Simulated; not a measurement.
# SiIr3Ru: a trial structure relaxed

Aim: relax a trial structure of SiIr3Ru and see where it ends.

Method: DFT PBE, scalar-relativistic, plane waves, PAW.

1 further run of the same task is left out (it didn't finish).

### Step 1. Starting point

The structure is cubic, space group Pm-3m (No. 221). Conventional cell: a = 4.128 Å, b = 4.128 Å, c = 4.128 Å, α = 90.00°, β = 90.00°, γ = 90.00°. Around Si (site symmetry m-3m) lie 12 Ir at 2.92 Å. Around Ru (site symmetry m-3m) lie 6 Ir at 2.06 Å. Ir (site symmetry 4/mmm) has 2 Ru at 2.06 Å and 4 Si at 2.92 Å and 8 Ir at 2.92 Å as nearest neighbours.

Coordinates:

```cif
data_structure
_symmetry_space_group_name_H-M 'Pm-3m'
_symmetry_Int_Tables_number 221
_cell_length_a 4.1279
_cell_length_b 4.1279
_cell_length_c 4.1279
_cell_angle_alpha 90.000
_cell_angle_beta 90.000
_cell_angle_gamma 90.000
_cell_volume 70.34
loop_
_atom_site_label
_atom_site_type_symbol
_atom_site_symmetry_multiplicity
_atom_site_Wyckoff_symbol
_atom_site_fract_x
_atom_site_fract_y
_atom_site_fract_z
_atom_site_occupancy
Si1 Si 1 a 0.00000 0.00000 0.00000 1
Ru1 Ru 1 b 0.50000 0.50000 0.50000 1
Ir1 Ir 3 c 0.00000 0.50000 0.50000 1
```

The cell is invented: species swapped into a database cell of EuBPd3 (Pm-3m, No. 221), with Si on the Eu sites, Ru on the B sites and Ir on the Pd sites. The dimensions are guesses.

### Step 2. Probe: one point on a coarse mesh

Contents of input.yaml:

```yaml
crystal:
  lattice:
    - [4.12787119, 0.0, 0.0]
    - [0.0, 4.12787119, 0.0]
    - [0.0, 0.0, 4.12787119]
  atoms:
    - { symbol: Si, position: [0.0, 0.0, 0.0] }
    - { symbol: Ru, position: [0.5, 0.5, 0.5] }
    - { symbol: Ir, position: [0.0, 0.5, 0.5] }
    - { symbol: Ir, position: [0.5, 0.5, 0.0] }
    - { symbol: Ir, position: [0.5, 0.0, 0.5] }
basis:
  ecutwfc: 420
kpoints:
  mp_grid: { grid: [4, 4, 4] }
hamiltonian:
  xc: pbe
scf:
  occupations: { method: gaussian, width: 0.1 }
  lower_state_search: "off"
output:
  forces: true
  stress: true
  eigenvalues: true
```

On the command line:

```
$ dft run input.yaml --threads 1 --pin off --max-ram 2560MiB --backend cpu --events-out ev --progress --plain --runs-dir out
```

The program printed, shortened:

```text
[...]
SCF converged after 7 iterations
Free energy (F): -42302.096416 eV
[...]
E sigma→0 (E₀):  -42302.079116 eV
Entropy (-TS):   -0.034599 eV (-6.920 meV/atom)
Fermi energy:    22.561749 eV
[...]
--- Forces (eV/Å), atoms counted from 1 ---
  atom   1  Si    -0.00000000     0.00000000    -0.00000000
  atom   2  Ru     0.00000000    -0.00000000     0.00000000
  atom   3  Ir     0.00000000     0.00000000    -0.00000000
  atom   4  Ir     0.00000000     0.00000000     0.00000000
  atom   5  Ir     0.00000000    -0.00000000     0.00000000
[...]
--- Stress (GPa, compression-positive) ---
      126.367852       0.000000      -0.000000
        0.000000     126.367852       0.000000
       -0.000000       0.000000     126.367852
  P = ⅓ Tr σ = 126.3679 GPa (1263.679 kbar)
--- Band table (eV; the first three rows and the last of 10) ---
[...]
```

Wall time 2.1 s (1 thread of Arm Neoverse V2, shared host); peak memory 0.33 GiB.

From the probe: pressure 126.4 GPa, largest force 0.00 eV/Å, gap on this mesh none (metal). A guess like this is first relaxed loosely on the coarse mesh.

### Step 3. Coarse relaxation

Edit input.yaml of step 2 so:

```diff
@@ -24 +24,6 @@
   eigenvalues: true
+relax:
+  adjacent_minimum: "off"
+  f_tol: 0.04
+  max_steps: 70
+  cell: { stress_tol: 0.4 }
```

On the command line:

```
$ dft run input.yaml --threads 1 --pin off --max-ram 2560MiB --backend cpu --events-out ev --progress --plain --runs-dir out
```

The program printed:

```text
Warning: RAYON_NUM_THREADS=1 ignored (pool sized by the plan → 1); use --threads N
Engine: dft, aarch64-unknown-linux-gnu
Pseudopotentials: kind: paw
Pseudopotential: Si, paw, valence charge 4, recommended cutoff 420 eV (normal), Si.paw
Pseudopotential: Ru, paw, valence charge 16, recommended cutoff 420 eV (normal), Ru.paw
Pseudopotential: Ir, paw, valence charge 17, recommended cutoff 420 eV (normal), Ir.paw
Functional definition: PBE
  parameter kappa = 0.804
  parameter beta = 0.06672455060314922
  exchange = pbe_x(kappa = kappa, mu = beta*pi^2/3)
  correlation = pbe_c(beta = beta)
Crystal: 5 atoms, lattice volume = 70.336 Å³
Basis set: ecut = 420 eV, 1357 PW (Γ), exchange–correlation on 60×60×60 points (8 copies of the dense FFT grid, shifted against one another)
Bands: 43, of which v1, the nominal top of the filled ones, is band 36 counted from 1 (35 counted from 0)
Symmetry: 48 space group operations
Space group: Pm-3m (ITA 221), of the structure as read, at distance tolerance 4.1e-5 Å
k-points: 10 of 64
Non-local potential: Si, projectors of the file, l = 0: 2, l = 1: 2, l = 2: 2
Non-local potential: Ru, projectors of the file, l = 0: 3, l = 1: 2, l = 2: 2, l = 3: 1
Non-local potential: Ir, projectors of the file, l = 0: 3, l = 1: 2, l = 2: 2, l = 3: 1
PAW form: soft (Blöchl's): semilocal exchange-correlation on the pseudo side does not see the compensation charge
PAW one-centre angular grid: Si, 110 points (default); XC on 64 Gauss nodes
PAW one-centre angular grid: Ru, 590 points (default); XC on 64 Gauss nodes
PAW one-centre angular grid: Ir, 590 points (default); XC on 64 Gauss nodes
Initial density: superposition of atomic densities (neutral atoms: chi_scale 0, normalization atom), corrected by the library's trained network
Initial wavefunctions: pseudopotential atomic-orbital guess
Functional: x = pbe(κ = 0.804, μ = 0.2195149727645171), c = pbe(β = 0.06672455060314922)
SCF iter   1: F=—  HF=-42302.119508 eV  |F-HF|=—  |Δ(HF+E_count)|=         —  Δρ=1.57e-2  dr2=8.22e-2  ethr=1.77e-3  ⟨swp⟩=6.0  Hψ=1590  notcnv=0
preconditioner: auto → Kerker (q_TF=auto, 2.733 Å⁻¹)  [metal: Δε(μ)=0.036 eV  Ē_g=7.269 eV  σ=0.100 eV  W_gap=0.19  n_scr=26 (ndim 8)  ℏωp=27.7 eV  f_vac=0.000  D(μ)=7.32/eV (n_scr^D=92)]
SCF iter   2: F=—  HF=-42302.104813 eV  |F-HF|=—  |Δ(HF+E_count)|=   1.47e-2  Δρ=8.50e-3  dr2=2.47e-2  ethr=1.16e-4  ⟨swp⟩=2.0  Hψ=538  notcnv=0
SCF iter   3: F=—  HF=-42302.096375 eV  |F-HF|=—  |Δ(HF+E_count)|=   8.44e-3  Δρ=9.53e-4  dr2=4.84e-4  ethr=3.48e-5  ⟨swp⟩=2.0  Hψ=705  notcnv=0
SCF iter   4: F=—  HF=-42302.096341 eV  |F-HF|=—  |Δ(HF+E_count)|=   3.36e-5  Δρ=2.23e-4  dr2=3.10e-5  ethr=6.82e-7  ⟨swp⟩=1.4  Hψ=432  notcnv=0
SCF iter   5: F=—  HF=-42302.096416 eV  |F-HF|=—  |Δ(HF+E_count)|=   7.50e-5  Δρ=7.45e-5  dr2=4.03e-6  ethr=4.37e-8  ⟨swp⟩=2.5  Hψ=639  notcnv=0
SCF iter   6: F=—  HF=-42302.096416 eV  |F-HF|=—  |Δ(HF+E_count)|=   3.74e-7  Δρ=1.45e-5  dr2=1.37e-7  ethr=5.68e-9  ⟨swp⟩=2.3  Hψ=571  notcnv=0
SCF iter   7: F=-42302.096416 eV  HF=-42302.096416 eV  |F-HF|=2.72e-9  |Δ(HF+E_count)|=   1.80e-8  Δρ=3.95e-6  dr2=1.02e-8  ethr=1.41e-10  ⟨swp⟩=7.3  Hψ=1634  notcnv=0
SCF 1 converged in 7 iterations: F = -42302.096416 eV  dr2 = 1.02e-8
relax step   1: F+E_penalty+E_count = -42302.09641564 eV  Δ(F+E_penalty+E_count) = +0.000e0 eV  max|allowed force component| = 8.496e-29 eV/Å  Δτ_max = 0.0000 Å  P = +126.368 GPa  Ω = 70.336 Å³  (7 SCF iters, dr2 threshold 1.00e-7 eV, accepted)
Crystal: 5 atoms, lattice volume = 81.132 Å³
Basis set: ecut = 420 eV, 1575 PW (Γ), exchange–correlation on 60×60×60 points (8 copies of the dense FFT grid, shifted against one another)
Initial density: handed on by an earlier stage of this run
Initial wavefunctions: those handed on with the density
iter 1 solved again at ethr=4.08e-4 eV; its pass at ethr=3.10e-3 eV (dr2=2.90e-1 eV) is discarded
SCF iter   1: F=—  HF=-42308.009211 eV  |F-HF|=—  |Δ(HF+E_count)|=         —  Δρ=1.51e-2  dr2=2.83e-1  ethr=4.08e-4  ⟨swp⟩=1.4  Hψ=1853  notcnv=0
preconditioner: auto → Kerker (q_TF=auto, 2.668 Å⁻¹)  [metal: Δε(μ)=0.038 eV  Ē_g=6.165 eV  σ=0.100 eV  W_gap=0.21  n_scr=26 (ndim 8)  ℏωp=25.7 eV  f_vac=0.000  D(μ)=10.22/eV (n_scr^D=146)]
SCF iter   2: F=—  HF=-42307.984760 eV  |F-HF|=—  |Δ(HF+E_count)|=   2.45e-2  Δρ=6.99e-3  dr2=7.12e-2  ethr=3.99e-4  ⟨swp⟩=1.7  Hψ=451  notcnv=0
SCF iter   3: F=—  HF=-42307.975853 eV  |F-HF|=—  |Δ(HF+E_count)|=   8.91e-3  Δρ=1.33e-3  dr2=2.16e-3  ethr=1.00e-4  ⟨swp⟩=1.9  Hψ=538  notcnv=0
SCF iter   4: F=—  HF=-42307.975544 eV  |F-HF|=—  |Δ(HF+E_count)|=   3.09e-4  Δρ=2.06e-4  dr2=5.43e-5  ethr=3.05e-6  ⟨swp⟩=2.1  Hψ=685  notcnv=0
SCF iter   5: F=—  HF=-42307.975550 eV  |F-HF|=—  |Δ(HF+E_count)|=   6.06e-6  Δρ=6.40e-5  dr2=3.40e-6  ethr=7.64e-8  ⟨swp⟩=2.0  Hψ=602  notcnv=0
SCF iter   6: F=-42307.975550 eV  HF=-42307.975550 eV  |F-HF|=5.78e-8  |Δ(HF+E_count)|=   3.55e-7  Δρ=1.26e-5  dr2=1.62e-7  ethr=7.04e-10  ⟨swp⟩=5.3  Hψ=1690  notcnv=0
SCF 2 converged in 6 iterations: F = -42307.975550 eV  dr2 = 1.62e-7
relax step   2: F+E_penalty+E_count = -42307.97554987 eV  Δ(F+E_penalty+E_count) = -5.879e0 eV  max|allowed force component| = 2.362e-28 eV/Å  Δτ_max = 0.0000 Å  P = +56.177 GPa  Ω = 81.132 Å³  energy of the carried Pulay correction = -6.246e-3 eV  (6 SCF iters, dr2 threshold 5.00e-7 eV, accepted)
Crystal: 5 atoms, lattice volume = 92.446 Å³
Basis set: ecut = 420 eV, 1839 PW (Γ), exchange–correlation on 60×60×60 points (8 copies of the dense FFT grid, shifted against one another)
iter 1 solved again at ethr=1.52e-4 eV; its pass at ethr=3.10e-3 eV (dr2=1.08e-1 eV) is discarded
SCF iter   1: F=—  HF=-42310.425949 eV  |F-HF|=—  |Δ(HF+E_count)|=         —  Δρ=9.34e-3  dr2=1.04e-1  ethr=1.52e-4  ⟨swp⟩=2.0  Hψ=1846  notcnv=0
preconditioner: auto → Kerker (q_TF=auto, 2.611 Å⁻¹)  [metal: Δε(μ)=0.015 eV  Ē_g=5.275 eV  σ=0.100 eV  W_gap=0.08  n_scr=26 (ndim 8)  ℏωp=24.1 eV  f_vac=0.000  D(μ)=11.05/eV (n_scr^D=170)]
SCF iter   2: F=—  HF=-42310.419458 eV  |F-HF|=—  |Δ(HF+E_count)|=   6.49e-3  Δρ=4.09e-3  dr2=2.18e-2  ethr=1.47e-4  ⟨swp⟩=1.0  Hψ=430  notcnv=0
SCF iter   3: F=—  HF=-42310.417730 eV  |F-HF|=—  |Δ(HF+E_count)|=   1.73e-3  Δρ=9.34e-4  dr2=8.10e-4  ethr=3.08e-5  ⟨swp⟩=1.6  Hψ=440  notcnv=0
SCF iter   4: F=—  HF=-42310.417699 eV  |F-HF|=—  |Δ(HF+E_count)|=   3.05e-5  Δρ=1.60e-4  dr2=3.11e-5  ethr=1.14e-6  ⟨swp⟩=2.5  Hψ=691  notcnv=0
SCF iter   5: F=—  HF=-42310.417618 eV  |F-HF|=—  |Δ(HF+E_count)|=   8.07e-5  Δρ=5.30e-5  dr2=3.67e-6  ethr=4.38e-8  ⟨swp⟩=2.2  Hψ=742  notcnv=0
SCF iter   6: F=-42310.417619 eV  HF=-42310.417619 eV  |F-HF|=6.74e-8  |Δ(HF+E_count)|=   2.43e-7  Δρ=1.36e-5  dr2=2.11e-7  ethr=7.04e-10  ⟨swp⟩=5.2  Hψ=1722  notcnv=0
SCF 3 converged in 6 iterations: F = -42310.417619 eV  dr2 = 2.11e-7
relax step   3: F+E_penalty+E_count = -42310.41761862 eV  Δ(F+E_penalty+E_count) = -2.442e0 eV  max|allowed force component| = 1.904e-29 eV/Å  Δτ_max = 0.0000 Å  P = +17.131 GPa  Ω = 92.446 Å³  energy of the carried Pulay correction = -1.191e-2 eV  (6 SCF iters, dr2 threshold 5.00e-7 eV, accepted)
[... 11 lines left out ...]
relax step   4: F+E_penalty+E_count = -42310.79811872 eV  Δ(F+E_penalty+E_count) = -3.805e-1 eV  max|allowed force component| = 4.709e-29 eV/Å  Δτ_max = 0.0000 Å  P = +3.850 GPa  Ω = 98.459 Å³  energy of the carried Pulay correction = -1.462e-2 eV  (6 SCF iters, dr2 threshold 5.00e-7 eV, accepted)
[... 12 lines left out ...]
relax step   5: F+E_penalty+E_count = -42310.82144574 eV  Δ(F+E_penalty+E_count) = -2.333e-2 eV  max|allowed force component| = 1.381e-29 eV/Å  Δτ_max = 0.0000 Å  P = -0.217 GPa  Ω = 100.632 Å³  energy of the carried Pulay correction = -1.555e-2 eV  (6 SCF iters, dr2 threshold 5.00e-7 eV, accepted)
[... 11 lines left out ...]
relax step   6: F+E_penalty+E_count = -42310.95119796 eV  Δ(F+E_penalty+E_count) = -1.298e-1 eV  max|allowed force component| = 2.051e-29 eV/Å  Δτ_max = 0.0000 Å  P = +2.420 GPa  Ω = 100.632 Å³  stress off target by 2.42e0 GPa  SCF on the basis re-selected at this cell (its energy is not comparable with the rows above)  (6 SCF iters)
[... 13 lines left out ...]
relax step   7: F+E_penalty+E_count = -42310.96272408 eV  Δ(F+E_penalty+E_count) = -1.153e-2 eV  max|allowed force component| = 2.561e-29 eV/Å  Δτ_max = 0.0000 Å  P = +0.421 GPa  Ω = 101.998 Å³  energy of the carried Pulay correction = -4.783e-4 eV  (6 SCF iters, dr2 threshold 5.00e-7 eV, accepted)
[... 14 lines left out ...]
relax step   8: F+E_penalty+E_count = -42310.96301049 eV  Δ(F+E_penalty+E_count) = -2.864e-4 eV  max|allowed force component| = 1.004e-29 eV/Å  Δτ_max = 0.0000 Å  P = +0.024 GPa  Ω = 102.283 Å³  energy of the carried Pulay correction = -5.857e-4 eV  (6 SCF iters, dr2 threshold 4.43e-7 eV, accepted)
iter 1 solved again at ethr=1.90e-7 eV; its pass at ethr=3.10e-3 eV (dr2=1.35e-4 eV) is discarded
SCF iter   1: F=—  HF=-42310.963408 eV  |F-HF|=—  |Δ(HF+E_count)|=         —  Δρ=1.56e-4  dr2=7.15e-7  ethr=1.90e-7  ⟨swp⟩=3.0  Hψ=2721  notcnv=0
preconditioner: auto → Kerker (q_TF=auto, 2.567 Å⁻¹)  [metal: Δε(μ)=0.093 eV  Ē_g=4.669 eV  σ=0.100 eV  W_gap=0.44  n_scr=26 (ndim 8)  ℏωp=22.9 eV  f_vac=0.000  D(μ)=11.40/eV (n_scr^D=170)]
SCF iter   2: F=—  HF=-42310.963464 eV  |F-HF|=—  |Δ(HF+E_count)|=   5.54e-5  Δρ=7.90e-5  dr2=1.80e-7  ethr=1.01e-9  ⟨swp⟩=2.1  Hψ=653  notcnv=0
iter 3 did not close the SCF: its close was put off for the readings that it lacked (scf_convergence_deferred on its scf_iter line)
SCF iter   3: F=-42310.963496 eV  HF=-42310.963496 eV  |F-HF|=1.21e-8  |Δ(HF+E_count)|=   3.27e-5  Δρ=1.76e-6  dr2=2.41e-10  ethr=2.53e-10  ⟨swp⟩=2.0  Hψ=786  notcnv=0
iter 4 did not close the SCF: its close was put off for the readings that it lacked (scf_convergence_deferred on its scf_iter line)
SCF iter   4: F=-42310.963496 eV  HF=-42310.963496 eV  |F-HF|=1.46e-11  |Δ(HF+E_count)|=   1.20e-8  Δρ=2.62e-7  dr2=2.97e-11  ethr=1.00e-12  ⟨swp⟩=2.6  Hψ=755  notcnv=0
iter 5 did not close the SCF: its close was put off for the readings that it lacked (scf_convergence_deferred on its scf_iter line)
SCF iter   5: F=-42310.963496 eV  HF=-42310.963496 eV  |F-HF|=7.28e-12  |Δ(HF+E_count)|=  7.28e-12  Δρ=4.53e-8  dr2=1.47e-12  ethr=1.00e-12  ⟨swp⟩=1.0  Hψ=430  notcnv=0
iter 6 did not close the SCF: its close was put off for the readings that it lacked (scf_convergence_deferred on its scf_iter line)
SCF iter   6: F=-42310.963496 eV  HF=-42310.963496 eV  |F-HF|=1.46e-11  |Δ(HF+E_count)|=  2.18e-11  Δρ=8.35e-9  dr2=7.40e-14  ethr=1.00e-12  ⟨swp⟩=1.0  Hψ=430  notcnv=0
SCF iter   7: F=-42310.963496 eV  HF=-42310.963496 eV  |F-HF|=7.28e-12  |Δ(HF+E_count)|=  1.46e-11  Δρ=2.67e-9  dr2=7.58e-15  ethr=1.00e-12  ⟨swp⟩=1.2  Hψ=902  notcnv=0
SCF 9 converged in 7 iterations: F = -42310.963496 eV  dr2 = 7.58e-15
relax step   9: F+E_penalty+E_count = -42310.96349645 eV  Δ(F+E_penalty+E_count) = -4.860e-4 eV  max|allowed force component| = 1.275e-29 eV/Å  Δτ_max = 0.0000 Å  P = +0.010 GPa  Ω = 102.283 Å³  stress off target by 1.04e-2 GPa  SCF on the basis re-selected at this cell (its energy is not comparable with the rows above)  (7 SCF iters)
basis re-selected at this cell: Δ(F+E_penalty+E_count) = -4.860e-4 eV, ΔP = -0.013 GPa vs the last step (what re-selecting the basis moved, of the pressure what is left beyond the Pulay correction that the steps carried, after the strain that the cell walked since its last selection, with what the two solves' SCF thresholds leave and, on support functions, any second-order correction that the steps lacked; it is no measure of the basis error at this ecutwfc). This SCF's stress stands 1.04e-2 GPa from its target on what of the cell is left free (relax.cell.stress_tol is 4.00e-1 GPa) and its largest allowed force component is 1.28e-29 eV/Å (relax.f_tol is 4.00e-2 eV/Å): within both
SCF converged after 7 iterations
Free energy (F): -42310.963496 eV
Harris-Foulkes:  -42310.963496 eV  (|F-HF|=7.28e-12)
Internal energy: -42310.906473 eV  (E = F + TS)
E sigma→0 (E₀):  -42310.934985 eV
Entropy (-TS):   -0.057023 eV (-11.405 meV/atom)
Fermi energy:    13.738743 eV
--- Per-component energies (eV) ---
  E_band       = -984.859240
  E_kinetic    = 2416.708464
  E_local      = -8782.843148  (includes V_loc(G=0)·N_el)
  E_nonlocal   = 594.578172
  E_hartree    = 3441.295810
  E_xc         = -1039.972900
  E_vxc        = -1172.761273  (∫ρ·V_xc dr)
  E_paw        = -31645.378036  (= ΣΔE_a)
  E_vpaw       = -923.133090  (= ΣTr[D̂ρ^β])
  E_aug_tail   = 0.000019  (compensation charges beyond the density's cutoff)
  E_ewald      = -7295.294855
  E_smearing   = -0.057023  (= −TS)
  E_closure    = -0.000000  (closes the sum)
  Σ components = -42310.963496   (vs F -42310.963496, Δ=0.00e0)
--- Forces (eV/Å), atoms counted from 1 ---
  atom   1  Si     0.00000000    -0.00000000    -0.00000000
  atom   2  Ru    -0.00000000     0.00000000    -0.00000000
  atom   3  Ir    -0.00000000     0.00000000     0.00000000
  atom   4  Ir    -0.00000000    -0.00000000    -0.00000000
  atom   5  Ir     0.00000000     0.00000000     0.00000000
  max |Σ_I F_I| component: 2.17e-29 eV/Å
--- Stress (GPa, compression-positive) ---
        0.010439       0.000000       0.000000
        0.000000       0.010439      -0.000000
        0.000000      -0.000000       0.010439
  P = ⅓ Tr σ = 0.0104 GPa (0.104 kbar)
--- Band table (eV; the first three rows and the last of 10) ---
  k-point 0: bands = ["-77.9789", "-77.9745", "-77.9745", "-60.1756", "-35.5434", "-35.5434", "-35.5434", "-34.6456", "-34.6456", "-34.6456", "-34.6373", "-34.6373", "-34.6373", "-30.0749", "-30.0749", "-30.0749", "5.1547", "6.9425", "6.9425", "7.6050", "7.6050", "7.6050", "7.8258", "10.8020", "10.8020", "12.4332", "12.4332", "12.4332", "12.8955", "13.0271", "13.0271", "13.0271", "13.2997", "13.2997", "13.2997", "13.7793", "15.0423", "15.0423", "15.0495", "15.0495", "15.0495", "18.2404", "18.2404"]
  k-point 1: bands = ["-77.9783", "-77.9750", "-77.9745", "-60.1769", "-35.5427", "-35.5427", "-35.4811", "-34.6473", "-34.6444", "-34.6444", "-34.6385", "-34.6385", "-34.6374", "-30.1697", "-30.0765", "-30.0765", "5.5844", "6.9620", "7.2459", "7.6413", "7.9619", "7.9619", "8.3261", "10.2167", "11.1601", "11.7444", "11.7444", "11.8687", "12.3300", "12.3827", "12.3827", "13.3003", "13.4289", "13.6082", "14.4578", "14.4578", "14.6676", "14.6676", "14.9387", "15.0072", "15.0532", "17.0492", "18.2401"]
  k-point 2: bands = ["-77.9774", "-77.9758", "-77.9745", "-60.1782", "-35.5421", "-35.5421", "-35.4164", "-34.6493", "-34.6414", "-34.6414", "-34.6414", "-34.6414", "-34.6375", "-30.2663", "-30.0781", "-30.0781", "6.4308", "6.7439", "6.9812", "7.6788", "8.4586", "8.4586", "9.2454", "10.9871", "11.1124", "11.1124", "11.1314", "11.7898", "11.8798", "11.8798", "12.2272", "12.7639", "12.9412", "13.0648", "13.3008", "14.4292", "14.4292", "14.8634", "15.0570", "15.7722", "15.7722", "17.2033", "17.2033"]
  k-point 9: bands = ["-77.9758", "-77.9758", "-77.9758", "-60.1834", "-35.4394", "-35.4049", "-35.4049", "-34.6664", "-34.6664", "-34.6664", "-34.6168", "-34.6168", "-34.6168", "-30.2736", "-30.2736", "-30.2736", "6.8409", "9.2636", "9.2636", "9.2636", "9.8721", "9.8721", "9.8721", "10.6394", "10.6394", "11.3525", "11.3525", "11.3525", "11.5986", "11.5986", "11.5986", "12.3906", "12.8873", "12.9148", "12.9148", "12.9985", "12.9985", "12.9985", "13.4232", "13.4232", "13.4232", "14.9463", "14.9463"]
--- Relaxed structure (7 steps of the walk, 7 accepted, 2 SCFs on fresh bases) ---
  F+E_penalty+E_count = -42310.96349645 eV   max|allowed force component| = 1.275e-29 eV/Å   (the final SCF, on the basis selected at the relaxed cell)
  cell:  # Å, volume = 102.2825 Å³
    - [4.676638448062629, 7.222080558872025e-34, 3.3864268188808895e-33]
    - [7.222080558872025e-34, 4.676638448062628, -2.5679065925163143e-34]
    - [-7.222237291452136e-34, -2.5679065925163143e-34, 4.676638448062628]
  atoms:
    - { symbol: Si, position: [-1.3413811466544953e-35, 8.626635997721257e-37, 7.745747110421017e-37] }
    - { symbol: Ru, position: [0.5, 0.5, 0.5] }
    - { symbol: Ir, position: [1.8954298806624963e-36, 0.5, 0.5] }
    - { symbol: Ir, position: [0.5, 0.5, -4.4044444345245584e-37] }
    - { symbol: Ir, position: [0.5, 1.3365210695763773e-37, 0.5] }
```

Run time: 22 s. Hardware: 1 thread of Arm Neoverse V2, shared host; peak memory 0.38 GiB.

Step by step:

```
step  E - E(step 1) (eV/cell)  largest force component (eV/Å)  pressure (GPa)  volume (Å³)
   1                   0.0000                          0.0000          126.37        70.34
   2                  -5.8791                          0.0000           56.18        81.13
   3                  -8.3212                          0.0000           17.13        92.45
   4                  -8.7017                          0.0000            3.85        98.46
   5                  -8.7250                          0.0000           -0.22       100.63
   6                  -8.8548                          0.0000            2.42       100.63
   7                  -8.8663                          0.0000            0.42       102.00
   8                  -8.8666                          0.0000            0.02       102.28
   9                  -8.8671                          0.0000            0.01       102.28
```

Step 1 is the start. Steps 6, 9 each repeat the geometry before them on a plane-wave basis chosen anew, so the energy can jump there without any move.

|  | before | after | change |
| --- | --- | --- | --- |
| a (Å) | 4.128 | 4.677 | +13.3 % |
| b (Å) | 4.128 | 4.677 | +13.3 % |
| c (Å) | 4.128 | 4.677 | +13.3 % |
| volume (Å³/atom) | 14.07 | 20.46 | +45.4 % |
| shortest distance (Å) | 2.064 | 2.338 | +13.3 % |
| space group (0.01 Å) | Pm-3m | Pm-3m | same |

Forces and stress were held to the start's 48 operations: a distortion of lower symmetry was not tested.

(Continued in part 2 of 2.)
